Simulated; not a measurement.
**KLuS2: LAPW beside PAW**

Does the method matter for KLuS2? The same cell, functional and mesh are run with all-electron LAPW, PAW on the default files and all-electron PAW on datasets made for the crystal.

Method: DFT PBE, scalar-relativistic.

## Step 1: The system as given

It takes space group R-3m (No. 166, trigonal). The conventional cell has a = 3.949 Å, b = 3.949 Å, c = 21.871 Å, α = 90.00°, β = 90.00°, γ = 120.00°. Around K (site symmetry -3m) lie 6 S at 3.15 Å. Lu (site symmetry -3m) has 6 S at 2.71 Å as nearest neighbours. S (site symmetry 3m) is surrounded by 3 Lu at 2.71 Å and 3 K at 3.15 Å.

Coordinates:

```xyz
4
Lattice="1.9745 1.1400 7.2903 -1.9745 1.1400 7.2903 0.0000 -2.2800 7.2903" Properties=species:S:1:pos:R:3 pbc="T T T"
K     0.0000    0.0000    0.0000
Lu    0.0000    0.0000   10.9355
S     0.0000    0.0000    5.1110
S     0.0000    0.0000   16.7600
```

The cell is a measured one (Crystallography Open Database entry 2105802); the temperature and pressure of the measurement aren't taken into account, and nothing was relaxed.

Atoms are numbered in the order of the input: K1, Lu2, S3, S4.

## Step 2: All-electron LAPW

File input.yaml:

```yaml
crystal:
  lattice:
    - [1.9745012299, 1.1399788166, 7.29033]
    - [-1.9745012299, 1.1399788166, 7.29033]
    - [0.0, -2.2799576331, 7.29033]
  atoms:
    - { symbol: K, position: [0.0, 0.0, 0.0] }
    - { symbol: Lu, position: [0.5, 0.5, 0.5] }
    - { symbol: S, position: [0.23369, 0.23369, 0.23369] }
    - { symbol: S, position: [0.76631, 0.76631, 0.76631] }
kpoints:
  mp_grid: { grid: [7, 7, 7] }
  band_path:
    path:
      - [0.0, 0.0, 0.0]
      - [0.5, 0.5, 0.5]
      - [0.8170325705, 0.1829674295, 0.5]
      - [0.5, -0.1829674295, 0.1829674295]
      - [0.5, 0.0, 0.0]
      - [0.0, 0.0, 0.0]
      - [0.3414837148, -0.3414837148, 0.0]
      - [0.6585162853, 0.0, 0.3414837148]
      - [0.5, 0.0, 0.5]
    npoints: 8
scf:
  occupations: { method: fermi_dirac, width: 0.01 }
hamiltonian:
  xc: pbe
  pseudopotentials: { kind: all_electron, lapw: { basis_error: 0.001 } }
output:
  forces: true
  stress: true
  eigenvalues: true
  fatbands: true
  populations: true
  dos: { projected: true, de: 0.2, e_range: [-14, 8] }
```

Output:

```text
K: projections on atomic orbitals take those of the free atom 1s2 2s2 2p6 3s2 3p6 4s1, of charge +0.00 (hamiltonian.pseudopotentials.projection_atoms)
Lu: projections on atomic orbitals take those of the free atom 1s2 2s2 2p6 3s2 3p6 3d10 4s2 4p6 4d10 4f14 5s2 5p6 5d1 6s2, of charge +0.00 (hamiltonian.pseudopotentials.projection_atoms)
S: projections on atomic orbitals take those of the free atom 1s2 2s2 2p6 3s2 3p4, of charge +0.00 (hamiltonian.pseudopotentials.projection_atoms)
LAPW: plane waves up to 7.641 Å⁻¹, error target 1.0e-3 eV per atom; small_component_spin mean_spin; S in spheres of 1.153 Å, 14 of its electrons in bands, Dirac shells []; K in spheres of 1.557 Å, 9 of its electrons in bands, Dirac shells []; Lu in spheres of 1.557 Å, 35 of its electrons in bands, Dirac shells []
Engine: dft
Pseudopotentials: kind: all_electron
Pseudopotential: K, LAPW, valence charge 9, Koelling and Harmon's equation, gaussian nucleus
Pseudopotential: Lu, LAPW, valence charge 35, Koelling and Harmon's equation, gaussian nucleus
Pseudopotential: S, LAPW, valence charge 14, Koelling and Harmon's equation, gaussian nucleus
Functional definition: PBE
  parameter kappa = 0.804
  parameter beta = 0.06672455060314922
  exchange = pbe_x(kappa = kappa, mu = beta*pi^2/3)
  correlation = pbe_c(beta = beta)
Crystal: 4 atoms, lattice volume = 98.458 Å³
Basis set: ecut = 222.45861754959367 eV, 755 PW (Γ), FFT grids on a1−a3, a2−a3, a3, exchange–correlation at level 2
Bands: 44, of which v1, the nominal top of the filled ones, is band 36 counted from 1 (35 counted from 0)
Symmetry: 12 space group operations
Space group: R-3m (ITA 166), of the structure as read, at distance tolerance 4.6e-5 Å
k-points: 44 of 343
Non-local potential: K, projectors of the file, none
Non-local potential: Lu, projectors of the file, none
Non-local potential: S, projectors of the file, none
Initial density: superposition of atomic densities (chi_scale 0.1, normalization cell, long waves kept (reshape's long-wave potential 0.05 eV rms))
Initial wavefunctions: plane waves of lowest kinetic energy (no species holds an atomic orbital)
Functional: x = pbe(κ = 0.804, μ = 0.2195149727645171), c = pbe(β = 0.06672455060314922)
iter 1 solved again at ethr=4.19e-3 eV; its pass at ethr=1.00e-1 eV (dr2=3.02e0 eV) is discarded
SCF iter   1: F=—  HF=-434361.485998 eV  |F-HF|=—  |Δ(HF+E_count)|=         —  Δρ=3.86e-2  dr2=3.02e0  ethr=4.19e-3  ⟨swp⟩=2.0  Hψ=12617  notcnv=0
preconditioner: auto → Resta (q_TF=auto, 2.590 Å⁻¹)  ε∞=4.2  [insulator: Δε(μ)=3.284 eV  Ē_g=13.509 eV  σ=0.010 eV  W_gap=1.00  n_scr=30 (ndim 8)  ℏωp=24.3 eV  f_vac=0.061  D(μ)=0.00/eV (n_scr^D=0)  ε∞_Penn≈4.2]
SCF iter   2: F=—  HF=-434360.537380 eV  |F-HF|=—  |Δ(HF+E_count)|=   9.49e-1  Δρ=1.63e-2  dr2=5.66e-1  ethr=4.19e-3  ⟨swp⟩=2.6  Hψ=6125  notcnv=0
SCF iter   3: F=—  HF=-434360.510351 eV  |F-HF|=—  |Δ(HF+E_count)|=   2.70e-2  Δρ=9.47e-3  dr2=1.88e-1  ethr=7.86e-4  ⟨swp⟩=2.2  Hψ=6246  notcnv=0
SCF iter   4: F=—  HF=-434360.445475 eV  |F-HF|=—  |Δ(HF+E_count)|=   6.49e-2  Δρ=5.27e-3  dr2=5.80e-2  ethr=2.60e-4  ⟨swp⟩=2.0  Hψ=6209  notcnv=0
iter 5 solved again at ethr=6.54e-6 eV; its pass at ethr=8.06e-5 eV (dr2=4.71e-3 eV) is discarded
SCF iter   5: F=—  HF=-434360.445782 eV  |F-HF|=—  |Δ(HF+E_count)|=         —  Δρ=1.67e-3  dr2=4.71e-3  ethr=6.54e-6  ⟨swp⟩=2.0  Hψ=10378  notcnv=0
the basis was enlarged: its passes take 550.3 KiB over the memory plan, 1 of 1 planned eigensolver slots
SCF iter   6: F=—  HF=-434360.449041 eV  |F-HF|=—  |Δ(HF+E_count)|=   3.26e-3  Δρ=4.56e-4  dr2=3.47e-4  ethr=6.54e-6  ⟨swp⟩=3.0  Hψ=6550  notcnv=0
SCF iter   7: F=—  HF=-434360.449499 eV  |F-HF|=—  |Δ(HF+E_count)|=   4.59e-4  Δρ=1.13e-4  dr2=2.19e-5  ethr=4.82e-7  ⟨swp⟩=3.0  Hψ=6511  notcnv=0
SCF iter   8: F=—  HF=-434360.449541 eV  |F-HF|=—  |Δ(HF+E_count)|=   4.19e-5  Δρ=2.17e-5  dr2=1.50e-6  ethr=3.04e-8  ⟨swp⟩=3.0  Hψ=6410  notcnv=0
SCF iter   9: F=—  HF=-434360.449542 eV  |F-HF|=—  |Δ(HF+E_count)|=   8.36e-7  Δρ=9.19e-6  dr2=1.48e-7  ethr=2.08e-9  ⟨swp⟩=3.0  Hψ=6228  notcnv=0
SCF iter  10: F=-434360.449542 eV  HF=-434360.449542 eV  |F-HF|=1.34e-9  |Δ(HF+E_count)|=   1.27e-7  Δρ=3.19e-6  dr2=1.93e-8  ethr=2.06e-10  ⟨swp⟩=3.0  Hψ=6215  notcnv=0
SCF 1 converged in 10 iterations: F = -434360.449542 eV  dr2 = 1.93e-8
NSCF: frozen V_eff on 65 k-points
SCF converged after 10 iterations
Free energy (F): -434360.449542 eV
Harris-Foulkes:  -434360.449542 eV  (|F-HF|=1.34e-9)
Internal energy: -434360.449542 eV  (E = F + TS)
E sigma→0 (E₀):  -434360.449542 eV
Fermi energy:    9.074643 eV
--- Per-component energies (eV) ---
  E_band       = -4398.606474
  E_kinetic    = 477833.946150
  E_xc         = -10518.801538
  E_electrostatic = -901675.594155  (all electrons and nuclei)
  E_smearing   = -0.000000  (= −TS)
  E_closure    = 0.000000  (closes the sum)
  E_atoms      = -434339.312345  (free atoms, spherical and without spin; not in F)
  Σ components = -434360.449542   (vs F -434360.449542, Δ=0.00e0)
  Basis errors (estimates in eV, not in F): energy 3.4e-4 per atom: plane waves 3.0e-4 (1.7e-4 summed), levels above the bands 5.1e-272, relativity 8.6e-8, radial functions 4.2e-5, core shells 9.6e-7; eigenvalues (radial functions only) 9.1e-6; not estimated: angular momenta, meshes, grids; target (lapw.basis_error) 1.0e-3; muffin-tin radii S 1.153 Å, K 1.557 Å, Lu 1.557 Å
--- Forces (eV/Å), atoms counted from 1 ---
  atom   1  K     -0.00000000     0.00000000    -0.00000000
  atom   2  Lu     0.00000000    -0.00000000    -0.00000000
  atom   3  S     -0.00000000    -0.00000000    -0.04602451
  atom   4  S      0.00000000     0.00000000     0.04602451
  max |Σ_I F_I| component: 2.96e-31 eV/Å
--- Stress (GPa, compression-positive) ---
        0.881635       0.000000      -0.000000
        0.000000       0.881635      -0.000000
       -0.000000      -0.000000       0.856378
  P = ⅓ Tr σ = 0.8732 GPa (8.732 kbar)
--- Band table (eV; the first three rows and the last of 44) ---
  k-point 0: bands = ["-195.7973", "-195.7973", "-177.7870", "-177.7820", "-177.7820", "-177.7684", "-177.7684", "-140.5653", "-140.5653", "-140.5653", "-140.5653", "-140.5637", "-140.5637", "-47.0819", "-21.1600", "-17.8226", "-17.7160", "-17.7160", "-4.8728", "-4.5836", "-4.5836", "-3.8631", "-2.6485", "4.1382", "4.1382", "4.1513", "4.1779", "4.1970", "4.1970", "4.2263", "4.5633", "6.2099", "6.2099", "7.5807", "7.9081", "7.9081", "11.5315", "11.6439", "11.6439", "11.6768", "13.4861", "13.6374", "13.6374", "14.7799"]
  k-point 1: bands = ["-195.7973", "-195.7973", "-177.7870", "-177.7820", "-177.7820", "-177.7684", "-177.7684", "-140.5653", "-140.5653", "-140.5653", "-140.5653", "-140.5637", "-140.5637", "-47.0814", "-21.1548", "-17.8175", "-17.7406", "-17.7214", "-4.8360", "-4.6780", "-4.5967", "-3.6714", "-2.7065", "4.1346", "4.1447", "4.1586", "4.1797", "4.1808", "4.1962", "4.2160", "4.8000", "5.9461", "6.2754", "7.0385", "7.6086", "7.6517", "11.3774", "11.8870", "12.0788", "12.4644", "13.2289", "13.7456", "14.3883", "15.0051"]
  k-point 2: bands = ["-195.7973", "-195.7973", "-177.7870", "-177.7820", "-177.7820", "-177.7684", "-177.7684", "-140.5653", "-140.5653", "-140.5652", "-140.5652", "-140.5637", "-140.5637", "-47.0801", "-21.1430", "-17.8070", "-17.7943", "-17.7334", "-4.8516", "-4.7355", "-4.6260", "-3.2886", "-2.8129", "4.1348", "4.1568", "4.1571", "4.1810", "4.1884", "4.1947", "4.1993", "5.0894", "5.5880", "6.0162", "6.3901", "7.2277", "7.3371", "10.9292", "12.6816", "12.8858", "13.0368", "13.7912", "14.1323", "14.1989", "15.0401"]
  k-point 43: bands = ["-195.7973", "-195.7973", "-177.7870", "-177.7820", "-177.7820", "-177.7684", "-177.7684", "-140.5653", "-140.5653", "-140.5653", "-140.5652", "-140.5637", "-140.5637", "-47.0814", "-21.1548", "-17.8173", "-17.7407", "-17.7214", "-4.9148", "-4.6659", "-4.5967", "-3.3788", "-2.9513", "4.1330", "4.1442", "4.1444", "4.1798", "4.1856", "4.1961", "4.2161", "5.1246", "5.7389", "6.3070", "7.1226", "7.2249", "7.5913", "11.2370", "12.1028", "12.2257", "12.7921", "13.5682", "14.0312", "14.0984", "14.8474"]
--- Löwdin populations: 4 sites ---
  site symbol       q [e]
     0      K     18.2518
     1     Lu     70.3746
     2      S     16.6223
     3      S     16.6223
  spilling = 0.001057 (of n_electrons = 122.000000)
```

Run time: 82 s. Hardware: 1 thread, shared host.

In short: pressure 0.87 GPa; gap 2.29 eV, indirect from Γ to F; largest force 0.046 eV/Å.

Levels at the path's labelled points, in eV from the valence-band top:

| point | band 33 | band 34 | band 35 | band 36 | band 37 | band 38 | band 39 |
| --- | --- | --- | --- | --- | --- | --- | --- |
| Γ | -1.70 | -0.33 | 0.00 | 0.00 | 3.62 | 3.74 | 3.74 |
| T | -1.65 | -1.17 | -0.11 | -0.11 | 3.77 | 3.81 | 3.81 |
| H2 | -2.31 | -1.44 | -1.38 | -1.35 | 3.84 | 4.57 | 4.96 |
| H0 | -2.31 | -1.44 | -1.38 | -1.35 | 3.84 | 4.57 | 4.96 |
| L | -1.55 | -1.49 | -1.26 | -0.92 | 2.73 | 4.84 | 5.33 |
| Γ | -1.70 | -0.33 | 0.00 | 0.00 | 3.62 | 3.74 | 3.74 |
| S0 | -2.34 | -1.42 | -1.40 | -1.36 | 3.87 | 4.74 | 4.79 |
| S2 | -2.34 | -1.42 | -1.40 | -1.36 | 3.87 | 4.74 | 4.79 |
| F | -1.64 | -1.56 | -0.90 | -0.83 | 2.29 | 4.94 | 5.44 |

States per cell, counted by energy window (eV from the valence-band top, on a grid of 0.20 eV):

| from | to | total | Lu 4f | S 3p | Lu 5d |
| --- | --- | --- | --- | --- | --- |
| -10 | -9 | 0.00 | 0.00 | 0.00 | 0.00 |
| -9 | -8 | 0.00 | 0.00 | 0.00 | 0.00 |
| -8 | -7 | 0.00 | 0.00 | 0.00 | 0.00 |
| -7 | -6 | 0.00 | 0.00 | 0.00 | 0.00 |
| -6 | -5 | 0.00 | 0.00 | 0.00 | 0.00 |
| -5 | -4 | 0.00 | 0.00 | 0.00 | 0.00 |
| -4 | -3 | 15.34 | 13.85 | 1.02 | 0.20 |
| -3 | -2 | 2.82 | 0.04 | 2.14 | 0.39 |
| -2 | -1 | 5.51 | 0.06 | 4.44 | 0.80 |
| -1 | 0 | 2.33 | 0.04 | 2.12 | 0.09 |
| 0 | 1 | 0.00 | 0.00 | 0.00 | 0.00 |
| 1 | 2 | 0.00 | 0.00 | 0.00 | 0.00 |
| 2 | 3 | 0.60 | 0.00 | 0.06 | 0.43 |
| 3 | 4 | 1.77 | 0.00 | 0.15 | 1.28 |
| 4 | 5 | 2.59 | 0.00 | 0.22 | 1.52 |
| 5 | 6 | 4.10 | 0.00 | 0.27 | 1.95 |
| 6 | 7 | 4.85 | 0.00 | 0.54 | 1.36 |

## Step 3: PAW on the default files

Edit input.yaml of step 2 so:

```diff
@@ -28,3 +28,3 @@
   xc: pbe
-  pseudopotentials: { kind: all_electron, lapw: { basis_error: 0.001 } }
+  pseudopotentials: { kind: paw }
 output:
@@ -33,4 +33,5 @@
   eigenvalues: true
-  fatbands: true
+  efg: { contact_densities: true }
   populations: true
+  bader: true
   dos: { projected: true, de: 0.2, e_range: [-14, 8] }
```

Output:

```text
basis.fft_grid_basis auto: the FFT boxes are laid along the combinations [[1, 0, -1], [0, 1, -1], [0, 0, 1]] of the cell's own vectors, 3.949, 3.949 and 7.639 Å long. The dense box has 27×27×54 points. Along the cell's own vectors, as sized, it would have 54×54×54, 4.00 times as many. Of the 12 symmetry operations that the crystal satisfies within crystal.symmetry.tolerance (time reversal apart; of a slab, those that keep its plane) the dense box along the cell's own vectors carries 12, and the one as laid loses 8 of those. basis.fft_grid_basis: typed keeps the cell's own vectors: state it where this run's energies or levels are differenced outside the engine with another run's, or held beside a run that keeps those vectors.
Lu: projections on atomic orbitals take those of the free atom [Kr 4d10] 4f14 5s2 5p6 5d1 6s2, of charge +0.00 (hamiltonian.pseudopotentials.projection_atoms); the dataset's partial waves leave at most 5.1e-5 of an orbital's norm unspanned inside its sphere
Lu: output.efg is read without spin–orbit coupling, which moves field gradients at and beside such atoms by some per cent and up to a factor of two; PAW files take it under magnetization.noncollinear and magnetization.spin_orbit
Engine: dft
Pseudopotentials: kind: paw
Pseudopotential: K, paw, valence charge 9, recommended cutoff 420 eV (normal)
Pseudopotential: Lu, paw, valence charge 25, recommended cutoff 420 eV (normal)
Pseudopotential: S, paw, valence charge 6, recommended cutoff 420 eV (normal)
Functional definition: PBE
  parameter kappa = 0.804
  parameter beta = 0.06672455060314922
  exchange = pbe_x(kappa = kappa, mu = beta*pi^2/3)
  correlation = pbe_c(beta = beta)
Crystal: 4 atoms, lattice volume = 98.458 Å³
Basis set: ecut = 420 eV, 1975 PW (Γ), FFT grids on a1−a3, a2−a3, a3, exchange–correlation on 54×54×108 points (8 copies of the dense FFT grid, shifted against one another)
Bands: 28, of which v1, the nominal top of the filled ones, is band 23 counted from 1 (22 counted from 0)
Symmetry: 12 space group operations
Space group: R-3m (ITA 166), of the structure as read, at distance tolerance 4.6e-5 Å
k-points: 44 of 343
Non-local potential: K, projectors of the file, l = 0: 3, l = 1: 2, l = 2: 2
Non-local potential: Lu, projectors of the file, l = 0: 3, l = 1: 2, l = 2: 2, l = 3: 3
Non-local potential: S, projectors of the file, l = 0: 2, l = 1: 2, l = 2: 2
PAW form: soft (Blöchl's): semilocal exchange-correlation on the pseudo side does not see the compensation charge
PAW one-centre angular grid: K, 110 points (default); XC on 64 Gauss nodes
PAW one-centre angular grid: Lu, 590 points (default); XC on 64 Gauss nodes
PAW one-centre angular grid: S, 110 points (default); XC on 64 Gauss nodes
Initial density: superposition of atomic densities (neutral atoms: chi_scale 0, normalization atom), corrected by the library's trained network
Initial wavefunctions: pseudopotential atomic-orbital guess
Functional: x = pbe(κ = 0.804, μ = 0.2195149727645171), c = pbe(β = 0.06672455060314922)
SCF iter   1: F=—  HF=-18081.762997 eV  |F-HF|=—  |Δ(HF+E_count)|=         —  Δρ=6.83e-4  dr2=5.42e-4  ethr=1.77e-3  ⟨swp⟩=7.8  Hψ=6762  notcnv=0
preconditioner: auto → Resta (q_TF=auto, 2.403 Å⁻¹)  ε∞=5.9  [insulator: Δε(μ)=2.330 eV  Ē_g=10.193 eV  σ=0.010 eV  W_gap=1.00  n_scr=28 (ndim 8)  ℏωp=22.5 eV  f_vac=0.061  D(μ)=0.00/eV (n_scr^D=0)  ε∞_Penn≈5.9]
SCF iter   2: F=—  HF=-18081.761602 eV  |F-HF|=—  |Δ(HF+E_count)|=   1.40e-3  Δρ=3.45e-4  dr2=1.37e-4  ethr=1.18e-6  ⟨swp⟩=3.5  Hψ=4091  notcnv=0  defer=44
SCF iter   3: F=—  HF=-18081.761643 eV  |F-HF|=—  |Δ(HF+E_count)|=   4.14e-5  Δρ=1.71e-4  dr2=2.41e-5  ethr=2.97e-7  ⟨swp⟩=2.5  Hψ=2807  notcnv=0  defer=44
SCF iter   4: F=—  HF=-18081.761704 eV  |F-HF|=—  |Δ(HF+E_count)|=   6.16e-5  Δρ=7.17e-5  dr2=5.88e-6  ethr=5.24e-8  ⟨swp⟩=3.0  Hψ=2533  notcnv=0  defer=44
SCF iter   5: F=—  HF=-18081.761704 eV  |F-HF|=—  |Δ(HF+E_count)|=   5.94e-7  Δρ=3.53e-5  dr2=1.53e-6  ethr=1.28e-8  ⟨swp⟩=2.8  Hψ=2827  notcnv=0  defer=44
SCF iter   6: F=—  HF=-18081.761705 eV  |F-HF|=—  |Δ(HF+E_count)|=   7.06e-7  Δρ=9.71e-6  dr2=1.32e-7  ethr=3.32e-9  ⟨swp⟩=2.4  Hψ=1996  notcnv=0  defer=44
SCF iter   7: F=-18081.761705 eV  HF=-18081.761705 eV  |F-HF|=1.03e-8  |Δ(HF+E_count)|=   9.69e-8  Δρ=2.87e-6  dr2=1.10e-8  ethr=2.17e-10  ⟨swp⟩=11.2  Hψ=8289  notcnv=0
SCF 1 converged in 7 iterations: F = -18081.761705 eV  dr2 = 1.10e-8
NSCF: frozen V_eff on 65 k-points
SCF converged after 7 iterations
Free energy (F): -18081.761705 eV
Harris-Foulkes:  -18081.761705 eV  (|F-HF|=1.03e-8)
Internal energy: -18081.761705 eV  (E = F + TS)
E sigma→0 (E₀):  -18081.761705 eV
Fermi energy:    8.219225 eV
--- Per-component energies (eV) ---
  E_band       = -190.084109
  E_kinetic    = 888.593763
  E_local      = -9547.126272  (includes V_loc(G=0)·N_el)
  E_nonlocal   = 645.045540
  E_hartree    = 4054.796424
  E_xc         = -550.339629
  E_vxc        = -601.660148  (∫ρ·V_xc dr)
  E_paw        = -9356.007581  (= ΣΔE_a)
  E_vpaw       = 315.468446  (= ΣTr[D̂ρ^β])
  E_aug_tail   = 0.000033  (compensation charges beyond the density's cutoff)
  E_ewald      = -4216.723982
  E_smearing   = -0.000000  (= −TS)
  E_closure    = -0.000000  (closes the sum)
  Σ components = -18081.761705   (vs F -18081.761705, Δ=0.00e0)
--- Forces (eV/Å), atoms counted from 1 ---
  atom   1  K      0.00000000     0.00000000     0.00000000
  atom   2  Lu     0.00000000    -0.00000000     0.00000000
  atom   3  S      0.00000000    -0.00000000    -0.04713805
  atom   4  S     -0.00000000     0.00000000     0.04713805
  max |Σ_I F_I| component: 1.87e-30 eV/Å
--- Stress (GPa, compression-positive) ---
        0.876414       0.000000      -0.000000
        0.000000       0.876414      -0.000000
       -0.000000      -0.000000       0.852361
  P = ⅓ Tr σ = 0.8684 GPa (8.684 kbar)
--- PAW observables at the nuclei: V_zz in 10²¹ V/m², potentials from the cell's mean, atoms counted from 1 ---
  atom   1  K  V_zz =    -2.087045   η = 0.0000   by run symmetry: allowed
            electrostatic potential = -2067.277804 V   contact ρ = 34767.634902 e/Å³
  atom   2  Lu V_zz =    +3.664156   η = 0.0000   by run symmetry: allowed
            electrostatic potential = -13863.324021 V   contact ρ = 6964839.557400 e/Å³
  atom   3  S  V_zz =    -0.249344   η = 0.0000   by run symmetry: allowed
            electrostatic potential = -1634.668897 V   contact ρ = 19764.627296 e/Å³
  atom   4  S  V_zz =    -0.249344   η = 0.0000   by run symmetry: allowed
            electrostatic potential = -1634.668897 V   contact ρ = 19764.627296 e/Å³
--- Band table (eV; the first three rows and the last of 44) ---
  k-point 0: bands = ["-47.9360", "-22.0151", "-18.6767", "-18.5694", "-18.5694", "-5.7276", "-5.4391", "-5.4391", "-4.7191", "-3.5038", "3.2912", "3.2912", "3.3044", "3.3308", "3.3498", "3.3498", "3.3797", "3.7076", "5.3540", "5.3540", "6.7255", "7.0530", "7.0530", "10.6761", "10.7883", "10.7883", "10.8215", "12.6302"]
  k-point 1: bands = ["-47.9354", "-22.0099", "-18.6715", "-18.5940", "-18.5747", "-5.6908", "-5.5335", "-5.4522", "-4.5273", "-3.5618", "3.2874", "3.2976", "3.3117", "3.3326", "3.3335", "3.3490", "3.3694", "3.9446", "5.0902", "5.4195", "6.1832", "6.7532", "6.7964", "10.5218", "11.0314", "11.2234", "11.6095", "12.3729"]
  k-point 2: bands = ["-47.9341", "-21.9981", "-18.6610", "-18.6478", "-18.5868", "-5.7071", "-5.5903", "-5.4814", "-4.1443", "-3.6683", "3.2873", "3.3095", "3.3100", "3.3338", "3.3416", "3.3477", "3.3525", "4.2342", "4.7321", "5.1606", "5.5342", "6.3723", "6.4818", "10.0736", "11.8261", "12.0306", "12.1813", "12.9353"]
  k-point 43: bands = ["-47.9354", "-22.0099", "-18.6714", "-18.5940", "-18.5747", "-5.7698", "-5.5214", "-5.4522", "-4.2345", "-3.8068", "3.2858", "3.2971", "3.2974", "3.3327", "3.3384", "3.3490", "3.3695", "4.2693", "4.8831", "5.4511", "6.2673", "6.3694", "6.7360", "10.3814", "11.2474", "11.3705", "11.9369", "12.7121"]
--- Löwdin populations: 4 sites ---
  site symbol       q [e]
     0      K      8.2585
     1     Lu     24.3835
     2      S      6.6124
     3      S      6.6124
  spilling = 0.002897 (of n_electrons = 46.000000)
--- Bader charges: 4 sites ---
  site symbol  charge [e]  shift [e]
     0      K      0.7853     0.0000
     1     Lu      1.9229     0.0003
     2      S     -1.3541     0.0001
     3      S     -1.3541     0.0001
  estimated error of the sums over rays = 4.2e-4 e
```

Run time: 34 s. Hardware: 1 thread, shared host.

Result: pressure 0.87 GPa; gap 2.29 eV, indirect from Γ to F; largest force 0.047 eV/Å; Vzz K1 -2.09 (η = 0.00), Lu2 3.66 (η = 0.00), S3 -0.25 (η = 0.00) (10²¹ V/m²).

```csv
atom,Bader charge (e),basin volume (Å³)
K1,+0.79,20.72
Lu2,+1.92,14.36
S3,-1.35,31.69
```

[end of part 1 of 2]
